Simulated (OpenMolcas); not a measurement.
# Mn²⁺ among point charges: CASSCF and CASPT2 levels and susceptibility, part 2 of 2

Aim: the splitting of the states of Mn²⁺ in the field of 6 point charges, its lowest levels with spin-orbit coupling and its magnetic susceptibility.

OpenMolcas 26.06; ANO-RCC-VDZP, DKH2, active space 5 electrons in 5 orbitals (3d), orbitals: per spin and parity. Surroundings: 6 point charges of -1.1 e arranged as an octahedron (Oh), 1.75 Å from the ion. Earlier steps stand in the parts before.

## 7. CASPT2: IPEA 0.25, imaginary shift 0.1 (closed shells correlated: 3s 3p)

a.inp reads:

```
>>> COPY JOB001 $Project.JobIph
&CASPT2
Multistate=1 1
Frozen=2 3
IPEA=0.25
Imaginary=0.1
MaxIter=60
WThr=0.0 0.3 0.05
PrWF=0.5
NoMix
>>> COPY JOB002 $Project.JobIph
&CASPT2
Multistate=24 1 2 3 4 5 6 7 8 9 10 11 12 13 14 15 16 17 18 19 20 21 22
23 24
NoMult
Frozen=2 3
IPEA=0.25
Imaginary=0.1
MaxIter=60
WThr=0.0 0.3 0.05
PrWF=0.5
NoMix
>>> COPY JOB003 $Project.JobIph
&CASPT2
Multistate=75 1 2 3 4 5 6 7 8 9 10 11 12 13 14 15 16 17 18 19 20 21 22
23 24 25 26 27 28 29 30 31 32 33 34 35 36 37 38 39 40 41 42 43 44 45 46
47 48 49 50 51 52 53 54 55 56 57 58 59 60 61 62 63 64 65 66 67 68 69 70
71 72 73 74 75
NoMult
Frozen=2 3
IPEA=0.25
Imaginary=0.1
MaxIter=60
WThr=0.0 0.3 0.05
PrWF=0.5
NoMix
```

The run is started by

```sh
> OMP_NUM_THREADS=1 MOLCAS_MEM=1689 MOLCAS_PROJECT=a pymolcas a.inp > a.log
```

Standard output (excerpt; [...] marks lines left out):

```text
[...]
      Active orbitals                            5   0
[...]
      E2 (Variational):          -0.3103290493
      Total energy:           -1160.9157764556
[...]
::    CASPT2 Root  1     Total energy:  -1160.91577646
[...]
::    CASPT2 Root  1     Total energy:  -1160.80558883
[...]
::    CASPT2 Root 27     Total energy:  -1160.69423261
::    CASPT2 Root 28     Total energy:  -1160.69440119
::    CASPT2 Root 29     Total energy:  -1160.69041850
::    CASPT2 Root 30     Total energy:  -1160.69022629
```

This run: 6.9 s of run time, 1 thread of Arm Neoverse V1, shared host.

SS-CASPT2: lowest energy less the reference's lowest, -0.3103 hartree; reference weights 0.931 to 0.947.

States without spin-orbit coupling:

| state | degeneracy | E (cm-1) | free-ion L (%) |
| --- | --- | --- | --- |
| 6A1 | 1 | 0 | S (100) |
| 4T1 | 3 | 24354 | G (70) |
| 4T2 | 3 | 27072 | G (96) |
| 4E | 2 | 28352 | G (99) |
| 4A1 | 1 | 28854 | G (100) |
| 4T2 | 3 | 32356 | D (92) |
| 4E | 2 | 34482 | D (99) |
| 2T2 | 3 | 35628 | I (55) |
| 4T1 | 3 | 36878 | P (70) |
| 2A2 | 1 | 37245 | I (75) |
| 2T2 | 3 | 38703 | I (80) |
| 2T1 | 3 | 38757 | I (80) |
| 2E | 2 | 39932 | I (90) |
| 2E | 2 | 41711 | D (70) |
| 2A1 | 1 | 41828 | I (100) |
| 2T2 | 3 | 42007 | D (42) |
| 2T1 | 3 | 43600 | F (63) |
| 4T1 | 3 | 46310 | F (97) |
| 2T2 | 3 | 46654 | G (33) |
| 4A2 | 1 | 48040 | F (100) |
| 2T1 | 3 | 48611 | H (78) |
| 2A2 | 1 | 49188 | F (75) |
| 2E | 2 | 49481 | G (56) |
| 2A1 | 1 | 49887 | G (99) |

With spin-orbit coupling:

```json
{"E (cm-1)": "0", "Degeneracy": "6", "Label": "", "2S+1": "6", "g": ""}
{"E (cm-1)": "24310", "Degeneracy": "2", "Label": "Γ7", "2S+1": "4", "g": "2.38 2.38 2.38"}
{"E (cm-1)": "24320", "Degeneracy": "4", "Label": "Γ8", "2S+1": "4", "g": ""}
{"E (cm-1)": "24360", "Degeneracy": "4", "Label": "Γ8", "2S+1": "4", "g": ""}
{"E (cm-1)": "24400", "Degeneracy": "2", "Label": "Γ6", "2S+1": "4", "g": "2.90 2.90 2.90"}
{"E (cm-1)": "26970", "Degeneracy": "2", "Label": "Γ7", "2S+1": "4", "g": "1.74 1.74 1.74"}
{"E (cm-1)": "27030", "Degeneracy": "4", "Label": "Γ8", "2S+1": "4", "g": ""}
{"E (cm-1)": "27130", "Degeneracy": "2", "Label": "Γ6", "2S+1": "4", "g": "3.74 3.74 3.74"}
{"E (cm-1)": "27130", "Degeneracy": "4", "Label": "Γ8", "2S+1": "4", "g": ""}
{"E (cm-1)": "28350", "Degeneracy": "2", "Label": "Γ7", "2S+1": "4", "g": "2.08 2.08 2.08"}
{"E (cm-1)": "28350", "Degeneracy": "4", "Label": "Γ8", "2S+1": "4", "g": ""}
{"E (cm-1)": "28360", "Degeneracy": "2", "Label": "Γ6", "2S+1": "4", "g": "1.85 1.85 1.85"}
{"E (cm-1)": "28850", "Degeneracy": "4", "Label": "Γ8", "2S+1": "4", "g": ""}
{"E (cm-1)": "32200", "Degeneracy": "4", "Label": "Γ8", "2S+1": "4", "g": ""}
{"E (cm-1)": "32220", "Degeneracy": "2", "Label": "Γ6", "2S+1": "4", "g": "1.58 1.58 1.58"}
{"E (cm-1)": "32430", "Degeneracy": "4", "Label": "Γ8", "2S+1": "4", "g": ""}
{"E (cm-1)": "32570", "Degeneracy": "2", "Label": "Γ7", "2S+1": "4", "g": "3.93 3.93 3.93"}
{"E (cm-1)": "34430", "Degeneracy": "2", "Label": "Γ7", "2S+1": "4", "g": "2.00 2.00 2.00"}
{"E (cm-1)": "34450", "Degeneracy": "4", "Label": "Γ8", "2S+1": "4", "g": ""}
{"E (cm-1)": "34480", "Degeneracy": "2", "Label": "Γ6", "2S+1": "4", "g": "1.86 1.86 1.86"}
{"E (cm-1)": "35330", "Degeneracy": "2", "Label": "Γ7", "2S+1": "2", "g": "3.06 3.06 3.06"}
{"E (cm-1)": "35770", "Degeneracy": "4", "Label": "Γ8", "2S+1": "2", "g": ""}
{"E (cm-1)": "36850", "Degeneracy": "4", "Label": "Γ8", "2S+1": "4", "g": ""}
{"E (cm-1)": "36890", "Degeneracy": "2", "Label": "Γ7", "2S+1": "4", "g": "2.55 2.55 2.55"}
```

Powder χT (cm³ K/mol): 4.39 at 2 K, 4.39 at 5 K, 4.39 at 10 K, 4.39 at 20 K, 4.39 at 50 K, 4.39 at 100 K, 4.39 at 150 K, 4.39 at 200 K, 4.39 at 250 K, 4.39 at 300 K.

A ligand-field fit to the states below 45000 cm-1 gives 10Dq = 5581 cm-1, B = 772 cm-1 and C = 3782 cm-1 (C/B = 4.90), with a deviation of 860 cm-1.

## 8. The methods side by side

A. CASSCF
B. SS-CASPT2, IPEA 0.25, imaginary shift 0.1 (closed shells correlated: 3s 3p)

| method | ground state | first gap with spin-orbit (cm-1) | χT at 300 K |
| --- | --- | --- | --- |
| A | 6A1 | 27812.8 | 4.39 |
| B | 6A1 | 24312.6 | 4.39 |

## 9. What came out

This closing draws on all 2 parts.

| quantity | value |
| --- | --- |
| method | SS-CASPT2, IPEA 0.25, imaginary shift 0.1 (closed shells correlated: 3s 3p) |
| spin-free ground state | 6A1, 1-fold in its orbital part |
| lowest level | 6-fold |
| next level | 24312.6 cm⁻¹ |
| χT at 300 K | 4.39 cm³ K/mol |
| effective moment at 300 K | 5.92 μB |

Cost by method:

| method | time of its own steps | time with the reference |
| --- | --- | --- |
| A. CASSCF | 24 s | 24 s |
| B. SS-CASPT2, IPEA 0.25, imaginary shift 0.1, +3s 3p | 6.9 s | 31 s |

Times are of one thread on a shared host.

The spin-free ground state (6A1) comes to 100 % from free-ion S terms and keeps the highest spin of the shell. χT at 300 K is 4.39, against 4.39 cm³ K/mol for the spin alone, as a half-filled shell (L = 0) has no orbital moment. An active space of the d shell alone favours high spin; real ions in strong fields can be low spin. A ligand-field fit to the states below 45000 cm-1 gives 10Dq = 5581 cm-1, B = 772 cm-1 and C = 3782 cm-1 (C/B = 4.90), with a deviation of 860 cm-1. CASPT2 does not keep the components of a term degenerate, and the means are used. The field of point charges can differ much from that of real complexes. With metal d orbitals alone active, the gaps between spin states are rough; where two lie within a few thousand cm-1, their order is open. This is an electrostatic model: the charges have no orbitals.
